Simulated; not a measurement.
# Cu6GeSb: a relaxation, part 2 of 2

Aim: relax the cell and atoms of Cu6GeSb.

DFT PBE, scalar-relativistic, plane waves, PAW.

### Step 3. The relaxation

input.yaml

```yaml
crystal:
  lattice:
    - [4.2518770827, 0.0, 0.0]
    - [-2.1259385414, 3.6822335674, 0.0]
    - [0.0, 0.0, 7.572836]
  atoms:
    - { symbol: Cu, position: [0.0, 0.0, 0.0] }
    - { symbol: Cu, position: [0.0, 0.0, 0.5] }
    - { symbol: Cu, position: [0.33333333, 0.66666667, 0.676765] }
    - { symbol: Cu, position: [0.66666667, 0.33333333, 0.841845] }
    - { symbol: Cu, position: [0.66666667, 0.33333333, 0.158155] }
    - { symbol: Cu, position: [0.33333333, 0.66666667, 0.323235] }
    - { symbol: Ge, position: [0.33333333, 0.66666667, 0.0] }
    - { symbol: Sb, position: [0.66666667, 0.33333333, 0.5] }
basis:
  ecutwfc: 420
kpoints:
  mp_grid: { grid: [12, 12, 6] }
hamiltonian:
  xc: pbe
scf:
  occupations: { method: gaussian, width: 0.1 }
output:
  forces: true
  stress: true
  eigenvalues: true
  write_density: true
  write_potential: true
  elf: true
  volumetric_format: npy
relax:
  adjacent_minimum: "off"
  f_tol: 0.005
  max_steps: 80
  cell: { stress_tol: 0.05 }
```

Command:

```sh
$ dft run input.yaml --threads 2 --pin off --max-ram 5120MiB --backend cpu --events-out ev --progress --plain --runs-dir out
```

The log of the run:

```text
Warning: RAYON_NUM_THREADS=2 ignored (pool sized by the plan → 2); use --threads N
Engine: dft, aarch64-unknown-linux-gnu
Pseudopotentials: kind: paw
Pseudopotential: Cu, paw, valence charge 19, recommended cutoff 420 eV (normal), Cu.paw
Pseudopotential: Ge, paw, valence charge 14, recommended cutoff 420 eV (normal), Ge.paw
Pseudopotential: Sb, paw, valence charge 15, recommended cutoff 420 eV (normal), Sb.paw
Functional definition: PBE
  parameter kappa = 0.804
  parameter beta = 0.06672455060314922
  exchange = pbe_x(kappa = kappa, mu = beta*pi^2/3)
  correlation = pbe_c(beta = beta)
Crystal: 8 atoms, lattice volume = 118.563 Å³
Basis set: ecut = 420 eV, 2299 PW (Γ), exchange–correlation on 60×60×108 points (8 copies of the dense FFT grid, shifted against one another)
Bands: 86, of which v1, the nominal top of the filled ones, is band 72 counted from 1 (71 counted from 0)
Symmetry: 12 space group operations
Space group: P-6m2 (ITA 187), of the structure as read, at distance tolerance 4.9e-5 Å
k-points: 76 of 864 (time reversal used)
Non-local potential: Cu, projectors of the file, l = 0: 3, l = 1: 2, l = 2: 3, l = 3: 1
Non-local potential: Ge, projectors of the file, l = 0: 2, l = 1: 2, l = 2: 3, l = 3: 1
Non-local potential: Sb, projectors of the file, l = 0: 2, l = 1: 2, l = 2: 2, l = 3: 2
PAW form: soft (Blöchl's): semilocal exchange-correlation on the pseudo side does not see the compensation charge
PAW one-centre angular grid: Cu, 590 points (default); XC on 64 Gauss nodes
PAW one-centre angular grid: Ge, 590 points (default); XC on 64 Gauss nodes
PAW one-centre angular grid: Sb, 590 points (default); XC on 64 Gauss nodes
Initial density: superposition of atomic densities (neutral atoms: chi_scale 0, normalization atom), corrected by the library's trained network
Initial wavefunctions: pseudopotential atomic-orbital guess
Functional: x = pbe(κ = 0.804, μ = 0.2195149727645171), c = pbe(β = 0.06672455060314922)
SCF iter   1: F=—  HF=-50529.280252 eV  |F-HF|=—  |Δ(HF+E_count)|=         —  Δρ=4.28e-3  dr2=3.71e-2  ethr=1.77e-3  ⟨swp⟩=5.3  Hψ=23295  notcnv=0  defer=105
preconditioner: auto → LDOS  [metal: Δε(μ)=0.017 eV  Ē_g=13.847 eV  σ=0.100 eV  W_gap=0.10  n_scr=36 (ndim 8)  ℏωp=33.2 eV  f_vac=0.013  D(μ)=2.28/eV (n_scr^D=10)  β→1.0]
SCF iter   2: F=—  HF=-50529.285646 eV  |F-HF|=—  |Δ(HF+E_count)|=   5.39e-3  Δρ=7.51e-3  dr2=3.94e-2  ethr=2.59e-5  ⟨swp⟩=2.0  Hψ=10571  notcnv=0  defer=286
SCF iter   3: F=—  HF=-50529.280627 eV  |F-HF|=—  |Δ(HF+E_count)|=   5.02e-3  Δρ=4.90e-3  dr2=1.60e-2  ethr=2.59e-5  ⟨swp⟩=2.0  Hψ=11570  notcnv=0  defer=286
SCF iter   4: F=—  HF=-50529.276780 eV  |F-HF|=—  |Δ(HF+E_count)|=   3.85e-3  Δρ=1.36e-3  dr2=1.25e-3  ethr=1.12e-5  ⟨swp⟩=2.0  Hψ=8215  notcnv=0  defer=286
SCF iter   5: F=—  HF=-50529.276458 eV  |F-HF|=—  |Δ(HF+E_count)|=   3.22e-4  Δρ=2.13e-4  dr2=3.40e-5  ethr=8.75e-7  ⟨swp⟩=2.0  Hψ=8309  notcnv=0  defer=286
SCF iter   6: F=—  HF=-50529.276466 eV  |F-HF|=—  |Δ(HF+E_count)|=   7.61e-6  Δρ=4.90e-5  dr2=2.34e-6  ethr=2.38e-8  ⟨swp⟩=2.0  Hψ=10943  notcnv=0  defer=282
SCF iter   7: F=—  HF=-50529.276466 eV  |F-HF|=—  |Δ(HF+E_count)|=   3.73e-8  Δρ=3.63e-5  dr2=9.05e-7  ethr=1.63e-9  ⟨swp⟩=2.0  Hψ=11319  notcnv=0  defer=282
SCF iter   8: F=-50529.276466 eV  HF=-50529.276466 eV  |F-HF|=1.53e-8  |Δ(HF+E_count)|=   1.61e-7  Δρ=6.89e-6  dr2=3.36e-8  ethr=6.99e-11  ⟨swp⟩=11.5  Hψ=51596  notcnv=0
SCF 1 converged in 8 iterations: F = -50529.276466 eV  dr2 = 3.36e-8
relax step   1: F+E_penalty+E_count = -50529.27646584 eV  Δ(F+E_penalty+E_count) = +0.000e0 eV  max|allowed force component| = 6.716e-2 eV/Å  Δτ_max = 0.0000 Å  P = +2.011 GPa  Ω = 118.563 Å³  (8 SCF iters, dr2 threshold 1.00e-7 eV, accepted)
Crystal: 8 atoms, lattice volume = 120.398 Å³
Basis set: ecut = 420 eV, 2371 PW (Γ), exchange–correlation on 60×60×108 points (8 copies of the dense FFT grid, shifted against one another)
Initial density: handed on by an earlier stage of this run
Initial wavefunctions: those handed on with the density
iter 1 solved again at ethr=1.24e-5 eV; its pass at ethr=3.10e-3 eV (dr2=1.78e-2 eV) is discarded
SCF iter   1: F=—  HF=-50529.293848 eV  |F-HF|=—  |Δ(HF+E_count)|=         —  Δρ=4.50e-3  dr2=1.75e-2  ethr=1.24e-5  ⟨swp⟩=1.9  Hψ=25797  notcnv=0
preconditioner: auto → LDOS  [metal: Δε(μ)=0.003 eV  Ē_g=13.748 eV  σ=0.100 eV  W_gap=0.01  n_scr=36 (ndim 8)  ℏωp=33.0 eV  f_vac=0.016  D(μ)=2.22/eV (n_scr^D=10)  β→1.0]
SCF iter   2: F=—  HF=-50529.305223 eV  |F-HF|=—  |Δ(HF+E_count)|=   1.14e-2  Δρ=9.69e-3  dr2=6.33e-2  ethr=1.22e-5  ⟨swp⟩=2.0  Hψ=13047  notcnv=0  recentre
SCF iter   3: F=—  HF=-50529.290760 eV  |F-HF|=—  |Δ(HF+E_count)|=   1.45e-2  Δρ=1.51e-3  dr2=1.91e-3  ethr=1.22e-5  ⟨swp⟩=2.0  Hψ=12622  notcnv=0  defer=14
SCF iter   4: F=—  HF=-50529.290364 eV  |F-HF|=—  |Δ(HF+E_count)|=   3.96e-4  Δρ=2.86e-4  dr2=7.30e-5  ethr=1.34e-6  ⟨swp⟩=2.0  Hψ=9549  notcnv=0  defer=14
SCF iter   5: F=—  HF=-50529.290359 eV  |F-HF|=—  |Δ(HF+E_count)|=   5.91e-6  Δρ=1.37e-4  dr2=1.10e-5  ethr=5.10e-8  ⟨swp⟩=2.0  Hψ=8354  notcnv=0  defer=14
SCF iter   6: F=—  HF=-50529.290360 eV  |F-HF|=—  |Δ(HF+E_count)|=   1.00e-6  Δρ=6.84e-5  dr2=2.93e-6  ethr=7.66e-9  ⟨swp⟩=2.0  Hψ=8628  notcnv=0  defer=14
SCF iter   7: F=-50529.290359 eV  HF=-50529.290359 eV  |F-HF|=8.10e-8  |Δ(HF+E_count)|=   3.52e-7  Δρ=1.70e-5  dr2=1.81e-7  ethr=5.59e-10  ⟨swp⟩=11.6  Hψ=57683  notcnv=0
SCF 2 converged in 7 iterations: F = -50529.290359 eV  dr2 = 1.81e-7
  Residual-converged pass: ⟨swp⟩=1.0  Hψ=6840  notcnv=0  max |occ|·‖R‖ = 7.0e-9 eV (tolerance 1.0e-8 eV)  dr2=1.81e-7  dr2_onsite=7.36e-8  max |Δocc| = 1.3e-11
relax step   2: F+E_penalty+E_count = -50529.29035909 eV  Δ(F+E_penalty+E_count) = -1.389e-2 eV  max|allowed force component| = 3.163e-2 eV/Å  Δτ_max = 0.0054 Å  P = +0.398 GPa  Ω = 120.398 Å³  energy of the carried Pulay correction = -1.074e-3 eV  (7 SCF iters, dr2 threshold 8.00e-7 eV, accepted)
Crystal: 8 atoms, lattice volume = 120.868 Å³
iter 1 solved again at ethr=7.84e-7 eV; its pass at ethr=3.10e-3 eV (dr2=1.12e-3 eV) is discarded
SCF iter   1: F=—  HF=-50529.291389 eV  |F-HF|=—  |Δ(HF+E_count)|=         —  Δρ=1.16e-3  dr2=1.14e-3  ethr=7.84e-7  ⟨swp⟩=2.2  Hψ=25010  notcnv=0
preconditioner: auto → LDOS  [metal: Δε(μ)=0.010 eV  Ē_g=13.708 eV  σ=0.100 eV  W_gap=0.05  n_scr=36 (ndim 8)  ℏωp=32.9 eV  f_vac=0.016  D(μ)=2.24/eV (n_scr^D=10)  β→1.0]
SCF iter   2: F=—  HF=-50529.292172 eV  |F-HF|=—  |Δ(HF+E_count)|=   7.83e-4  Δρ=2.52e-3  dr2=4.31e-3  ethr=7.84e-7  ⟨swp⟩=2.0  Hψ=11956  notcnv=0  recentre
SCF iter   3: F=—  HF=-50529.291197 eV  |F-HF|=—  |Δ(HF+E_count)|=   9.75e-4  Δρ=4.28e-4  dr2=1.53e-4  ethr=7.84e-7  ⟨swp⟩=2.0  Hψ=11956  notcnv=0
SCF iter   4: F=—  HF=-50529.291168 eV  |F-HF|=—  |Δ(HF+E_count)|=   2.90e-5  Δρ=5.84e-5  dr2=2.76e-6  ethr=1.07e-7  ⟨swp⟩=2.0  Hψ=8804  notcnv=0
SCF iter   5: F=—  HF=-50529.291168 eV  |F-HF|=—  |Δ(HF+E_count)|=   8.72e-8  Δρ=4.37e-5  dr2=1.20e-6  ethr=5.48e-10  ⟨swp⟩=9.9  Hψ=54230  notcnv=0
SCF iter   6: F=-50529.291167 eV  HF=-50529.291168 eV  |F-HF|=3.00e-7  |Δ(HF+E_count)|=   3.34e-8  Δρ=2.32e-5  dr2=3.37e-7  ethr=5.48e-10  ⟨swp⟩=8.0  Hψ=39123  notcnv=0
SCF 3 converged in 6 iterations: F = -50529.291167 eV  dr2 = 3.37e-7
relax step   3: F+E_penalty+E_count = -50529.29116734 eV  Δ(F+E_penalty+E_count) = -8.082e-4 eV  max|allowed force component| = 1.003e-2 eV/Å  Δτ_max = 0.0019 Å  P = +0.002 GPa  Ω = 120.868 Å³  energy of the carried Pulay correction = -1.346e-3 eV  (6 SCF iters, dr2 threshold 7.83e-7 eV, accepted)
[... 10 lines left out ...]
relax step   4: F+E_penalty+E_count = -50529.29120629 eV  Δ(F+E_penalty+E_count) = -3.895e-5 eV  max|allowed force component| = 1.005e-3 eV/Å  Δτ_max = 0.0008 Å  P = -0.010 GPa  Ω = 120.881 Å³  energy of the carried Pulay correction = -1.354e-3 eV  (6 SCF iters, dr2 threshold 2.09e-8 eV, accepted)
Initial wavefunctions: pseudopotential atomic-orbital guess (no wavefunctions were taken with the density)
iter 1 solved again at ethr=5.75e-8 eV; its pass at ethr=3.10e-3 eV (dr2=8.22e-5 eV) is discarded
SCF iter   1: F=—  HF=-50529.288964 eV  |F-HF|=—  |Δ(HF+E_count)|=         —  Δρ=7.51e-4  dr2=1.48e-5  ethr=5.75e-8  ⟨swp⟩=3.5  Hψ=40429  notcnv=0
preconditioner: auto → LDOS  [metal: Δε(μ)=0.009 eV  Ē_g=13.702 eV  σ=0.100 eV  W_gap=0.05  n_scr=36 (ndim 8)  ℏωp=32.9 eV  f_vac=0.016  D(μ)=2.25/eV (n_scr^D=10)  β→1.0]
SCF iter   2: F=—  HF=-50529.292468 eV  |F-HF|=—  |Δ(HF+E_count)|=   3.50e-3  Δρ=3.86e-5  dr2=1.31e-6  ethr=1.04e-8  ⟨swp⟩=2.0  Hψ=9310  notcnv=0
SCF iter   3: F=—  HF=-50529.292466 eV  |F-HF|=—  |Δ(HF+E_count)|=   2.68e-6  Δρ=7.29e-5  dr2=3.56e-6  ethr=9.18e-10  ⟨swp⟩=2.0  Hψ=11882  notcnv=0
SCF iter   4: F=—  HF=-50529.292465 eV  |F-HF|=—  |Δ(HF+E_count)|=   8.68e-7  Δρ=2.12e-5  dr2=3.06e-7  ethr=9.18e-10  ⟨swp⟩=2.0  Hψ=11880  notcnv=0
SCF iter   5: F=—  HF=-50529.292465 eV  |F-HF|=—  |Δ(HF+E_count)|=   5.98e-8  Δρ=8.85e-6  dr2=5.77e-8  ethr=2.14e-10  ⟨swp⟩=2.0  Hψ=11419  notcnv=0
SCF iter   6: F=—  HF=-50529.292465 eV  |F-HF|=—  |Δ(HF+E_count)|=   1.15e-8  Δρ=1.04e-6  dr2=8.55e-10  ethr=4.04e-11  ⟨swp⟩=2.0  Hψ=8735  notcnv=0
SCF iter   7: F=—  HF=-50529.292465 eV  |F-HF|=—  |Δ(HF+E_count)|=  2.84e-10  Δρ=5.10e-7  dr2=1.79e-10  ethr=1.00e-12  ⟨swp⟩=2.5  Hψ=8979  notcnv=0
SCF iter   8: F=-50529.292465 eV  HF=-50529.292465 eV  |F-HF|=5.82e-11  |Δ(HF+E_count)|=  1.38e-10  Δρ=3.10e-7  dr2=6.77e-11  ethr=1.00e-12  ⟨swp⟩=6.0  Hψ=30306  notcnv=0
SCF 5 converged in 8 iterations: F = -50529.292465 eV  dr2 = 6.77e-11
relax step   5: F+E_penalty+E_count = -50529.29246458 eV  Δ(F+E_penalty+E_count) = -1.258e-3 eV  max|allowed force component| = 1.004e-3 eV/Å  Δτ_max = 0.0000 Å  P = -0.019 GPa  Ω = 120.881 Å³  stress off target by 3.07e-2 GPa  SCF on the basis re-selected at this cell (its energy is not comparable with the rows above)  (8 SCF iters)
basis re-selected at this cell: Δ(F+E_penalty+E_count) = -1.258e-3 eV, ΔP = -0.009 GPa vs the last step (what re-selecting the basis moved, of the pressure what is left beyond the Pulay correction that the steps carried, after the strain that the cell walked since its last selection, with what the two solves' SCF thresholds leave and, on support functions, any second-order correction that the steps lacked; it is no measure of the basis error at this ecutwfc). This SCF's stress stands 3.07e-2 GPa from its target on what of the cell is left free (relax.cell.stress_tol is 5.00e-2 GPa) and its largest allowed force component is 1.00e-3 eV/Å (relax.f_tol is 5.00e-3 eV/Å): within both
SCF converged after 8 iterations
Free energy (F): -50529.292465 eV
Harris-Foulkes:  -50529.292465 eV  (|F-HF|=5.82e-11)
Internal energy: -50529.281235 eV  (E = F + TS)
E sigma→0 (E₀):  -50529.286850 eV
Entropy (-TS):   -0.011230 eV (-1.404 meV/atom)
Fermi energy:    14.170502 eV
--- Per-component energies (eV) ---
  E_band       = -2654.302822
  E_kinetic    = 2119.360722
  E_local      = -30747.481091  (includes V_loc(G=0)·N_el)
  E_nonlocal   = 3152.564181
  E_hartree    = 13622.391926
  E_xc         = -747.006260
  E_vxc        = -848.722010  (∫ρ·V_xc dr)
  E_paw        = -16603.200099  (= ΣΔE_a)
  E_vpaw       = -3574.810163  (= ΣTr[D̂ρ^β])
  E_aug_tail   = 0.002037  (compensation charges beyond the density's cutoff)
  E_ewald      = -21325.912651
  E_smearing   = -0.011230  (= −TS)
  E_closure    = 0.000000  (closes the sum)
  Σ components = -50529.292465   (vs F -50529.292465, Δ=0.00e0)
--- Forces (eV/Å), atoms counted from 1 ---
  atom   1  Cu     0.00000000     0.00000000     0.00000000
  atom   2  Cu     0.00000000    -0.00000000    -0.00000000
  atom   3  Cu     0.00000000    -0.00000000     0.00030397
  atom   4  Cu    -0.00000000     0.00000000    -0.00100409
  atom   5  Cu     0.00000000    -0.00000000     0.00100409
  atom   6  Cu    -0.00000000     0.00000000    -0.00030397
  atom   7  Ge    -0.00000000    -0.00000000    -0.00000000
  atom   8  Sb    -0.00000000     0.00000000     0.00000000
  max |Σ_I F_I| component: 2.31e-17 eV/Å
--- Stress (GPa, compression-positive) ---
       -0.013237      -0.000000      -0.000000
       -0.000000      -0.013237       0.000000
       -0.000000       0.000000      -0.030745
  P = ⅓ Tr σ = -0.0191 GPa (-0.191 kbar)
--- Band table (eV; the first three rows and the last of 76) ---
  k-point 0: bands = ["-98.9342", "-98.5567", "-98.5556", "-98.4817", "-98.4761", "-98.4379", "-56.4113", "-56.4113", "-56.1439", "-56.0015", "-55.9864", "-55.9682", "-55.9173", "-55.9173", "-55.9161", "-55.9161", "-55.9109", "-55.8992", "-55.8992", "-55.8251", "-55.8251", "-55.8209", "-55.8209", "-55.6658", "-15.1946", "-15.1946", "-15.1765", "-15.1443", "-15.1443", "-10.3505", "-10.3505", "-10.3306", "-10.3101", "-10.3101", "2.0839", "3.7839", "7.4914", "9.1178", "9.1178", "9.7815", "9.7815", "10.0107", "10.1860", "10.4284", "10.4419", "10.4419", "10.4788", "10.4788", "10.7258", "10.7258", "10.9486", "10.9486", "11.2617", "11.3582", "11.3582", "11.5311", "11.5311", "11.5653", "11.5653", "11.6654", "11.6906", "11.6906", "11.7262", "11.8518", "11.8518", "12.1310", "12.1310", "14.8780", "14.9121", "14.9121", "15.0139", "15.2352", "15.7943", "15.7943", "16.1305", "17.3794", "17.3794", "17.9757", "17.9757", "19.0027", "19.0703", "19.0703", "19.1210", "19.9738", "20.3873", "21.9049"]
  k-point 1: bands = ["-98.9341", "-98.5567", "-98.5556", "-98.4816", "-98.4761", "-98.4379", "-56.4113", "-56.4113", "-56.1439", "-56.0015", "-55.9865", "-55.9682", "-55.9173", "-55.9173", "-55.9161", "-55.9161", "-55.9109", "-55.8992", "-55.8992", "-55.8251", "-55.8251", "-55.8209", "-55.8209", "-55.6658", "-15.1946", "-15.1946", "-15.1765", "-15.1443", "-15.1443", "-10.3505", "-10.3505", "-10.3306", "-10.3101", "-10.3101", "2.1142", "3.7002", "7.6704", "9.1244", "9.1244", "9.7661", "9.7661", "9.8264", "10.2353", "10.4364", "10.4364", "10.4406", "10.5108", "10.5108", "10.7215", "10.7215", "10.9112", "10.9112", "11.3089", "11.3686", "11.3686", "11.4877", "11.4877", "11.6274", "11.6274", "11.6620", "11.7101", "11.7101", "11.7763", "11.8462", "11.8462", "12.1136", "12.1136", "14.1264", "14.9415", "14.9415", "15.0422", "15.2458", "15.8100", "15.8100", "16.9305", "17.2985", "17.2985", "17.7077", "17.7077", "18.8181", "19.3719", "19.5292", "19.5292", "19.9714", "20.5828", "22.0183"]
  k-point 2: bands = ["-98.9341", "-98.5567", "-98.5556", "-98.4816", "-98.4761", "-98.4379", "-56.4113", "-56.4113", "-56.1438", "-56.0014", "-55.9866", "-55.9681", "-55.9173", "-55.9173", "-55.9161", "-55.9161", "-55.9109", "-55.8992", "-55.8992", "-55.8251", "-55.8251", "-55.8209", "-55.8209", "-55.6658", "-15.1946", "-15.1946", "-15.1765", "-15.1443", "-15.1443", "-10.3505", "-10.3505", "-10.3306", "-10.3101", "-10.3101", "2.1823", "3.5338", "8.1123", "9.1385", "9.1385", "9.4074", "9.7351", "9.7351", "10.3258", "10.4404", "10.4404", "10.4550", "10.5698", "10.5698", "10.7129", "10.7129", "10.8310", "10.8310", "11.3858", "11.3858", "11.3947", "11.4580", "11.4580", "11.6518", "11.6743", "11.6743", "11.7790", "11.7790", "11.8336", "11.8336", "11.9666", "12.0686", "12.0686", "13.1550", "15.0062", "15.0062", "15.0870", "15.2429", "15.8437", "15.8437", "17.0860", "17.0860", "17.4401", "17.4401", "18.0995", "18.7692", "19.2212", "20.3869", "20.3933", "20.3933", "20.7559", "22.0743"]
  k-point 75: bands = ["-98.9341", "-98.5567", "-98.5556", "-98.4816", "-98.4761", "-98.4380", "-56.4114", "-56.4113", "-56.1439", "-56.0014", "-55.9866", "-55.9695", "-55.9197", "-55.9175", "-55.9162", "-55.9154", "-55.9082", "-55.8998", "-55.8974", "-55.8260", "-55.8248", "-55.8211", "-55.8211", "-55.6655", "-15.1944", "-15.1935", "-15.1716", "-15.1460", "-15.1453", "-10.3504", "-10.3498", "-10.3280", "-10.3111", "-10.3106", "3.6474", "4.9584", "7.7139", "7.9407", "7.9982", "8.7286", "9.9838", "10.1815", "10.2881", "10.2944", "10.4856", "10.6181", "10.6817", "10.7118", "10.7422", "10.7788", "10.9510", "10.9898", "11.0752", "11.0774", "11.1454", "11.3042", "11.3236", "11.4368", "11.4977", "11.5525", "11.5554", "11.6845", "11.7042", "11.7462", "11.8154", "11.8548", "11.8688", "11.9787", "12.0604", "12.1055", "13.0931", "13.5564", "15.7609", "15.8252", "16.2244", "16.3950", "19.6823", "20.0633", "20.1870", "20.3340", "20.5679", "20.6274", "23.2609", "23.3632", "24.3198", "24.8393"]
--- Relaxed structure (4 steps of the walk, 4 accepted, 1 SCFs on fresh bases) ---
  F+E_penalty+E_count = -50529.29246458 eV   max|allowed force component| = 1.004e-3 eV/Å   (the final SCF, on the basis selected at the relaxed cell)
  cell:  # Å, volume = 120.8811 Å³
    - [4.287793948728863, 2.9111440229885804e-11, -8.6435649422393845e-19]
    - [-2.1438969743896426, 3.7133384857778307, 4.321782471170513e-19]
    - [-1.5394682981110023e-18, -1.4844042183311215e-34, 7.592063795879645]
  atoms:
    - { symbol: Cu, position: [-1.695494992454922e-33, 9.545353612800267e-34, 3.579247498841712e-21] }
    - { symbol: Cu, position: [1.5166698312049482e-33, -7.191704776785826e-34, 0.5] }
    - { symbol: Cu, position: [0.33333333333333326, 0.6666666666666669, 0.677786584005435] }
    - { symbol: Cu, position: [0.6666666666666665, 0.33333333333333337, 0.8418596534750094] }
    - { symbol: Cu, position: [0.6666666666666665, 0.33333333333333337, 0.1581403465249908] }
    - { symbol: Cu, position: [0.33333333333333326, 0.6666666666666669, 0.322213415994565] }
    - { symbol: Ge, position: [0.33333333333333326, 0.6666666666666669, 3.579247498841687e-21] }
    - { symbol: Sb, position: [0.6666666666666665, 0.33333333333333337, 0.5] }
```

Run time: 9 min. Hardware: 2 threads of Arm Neoverse N1, shared host; peak memory 0.89 GiB.

The steps of the relaxation:

```csv
step,energy from step 1 (eV/cell),largest force component (eV/Å),pressure (GPa),volume (Å³)
1,0.0000,0.0672,2.01,118.56
2,-0.0139,0.0316,0.40,120.40
3,-0.0147,0.0100,0.00,120.87
4,-0.0147,0.0010,-0.01,120.88
5,-0.0160,0.0010,-0.02,120.88
```

Step 1 is the start. Step 5 repeats the geometry before it on a plane-wave basis chosen anew for that cell, so its energy need not be comparable with the rows above.

|  | before | after | change |
| --- | --- | --- | --- |
| a (Å) | 4.252 | 4.288 | +0.8 % |
| b (Å) | 4.252 | 4.288 | +0.8 % |
| c (Å) | 7.573 | 7.592 | +0.3 % |
| volume (Å³/atom) | 14.82 | 15.11 | +2.0 % |
| shortest distance (Å) | 2.395 | 2.401 | +0.2 % |
| space group (0.01 Å) | P-6m2 | P-6m2 | same |

The run keeps the 12 symmetry operations of the start, so it could not have lowered the symmetry.

Density in a lattice plane of the grid's cell (edges 4.29 and 7.59 Å, at 0.333 of the third edge), which holds Cu and Sb.

Ten even steps from ' ' (0.11 e/Å³) to '@' (51.13 e/Å³):
```
                            
                  ::..      
                --@@##..    
                ..==--      
                            
                            
                            
                            
                  ....      
                ..----..    
                  ....      
                            
                            
                            
                            
                ..==--      
                --@@##..    
                  ::..      
                            
                            
```
Columns run along the first of these edges and rows up along the second, over one cell in 14 and 20 even steps from the bottom left corner. Atoms in the plane (fractional): Cu at (0.67, 0.84), Cu at (0.67, 0.16), Sb at (0.67, 0.50).

ELF in the same plane.

Ten even steps from '0' (0.00) to '9' (0.86):
```
44444321122123
33343321344212
23332212598421
22222212476311
22112221222212
21112223222332
22222345555553
32223444333344
43223543100134
43223542000034
43223543100134
32223444333344
22222345555553
21112223222332
22112221222212
22222212476311
23332212598421
33343321344212
44444321122123
44444433222233
```
Columns run along the first of these edges and rows up along the second, over one cell in 14 and 20 even steps from the bottom left corner. Atoms in the plane (fractional): Cu at (0.67, 0.84), Cu at (0.67, 0.16), Sb at (0.67, 0.50).

Both are smooth fields of the valence electrons: close to the nuclei they are not physical.

Maxima of ELF outside the ion cores: 0.49 beside Ge, off the lines to its neighbours, 1.2 Å from Ge; 0.47 between the atoms, 1.3 Å from Sb; 0.46 beside Sb, off the lines to its neighbours, 1.3 Å from Sb.

### Step 4. Summary of results

This closing draws on all 2 parts. Changes of volume or cell count from the first structure of part 1.

| quantity | value |
| --- | --- |
| relaxed cell | a = 4.288 Å, b = 4.288 Å, c = 7.592 Å, α = 90.00°, β = 90.00°, γ = 120.00° |
| space group (0.01 Å) | P-6m2 (No. 187) |
| volume | 15.11 Å³/atom |
| formation energy (elements from runs with the same settings, not shown) | +0.15 eV/atom |
| gap on the mesh | none (metal) |

**Reading.** Relaxation raised the volume by 2.0 %. The runs treat Sb without spin-orbit coupling.
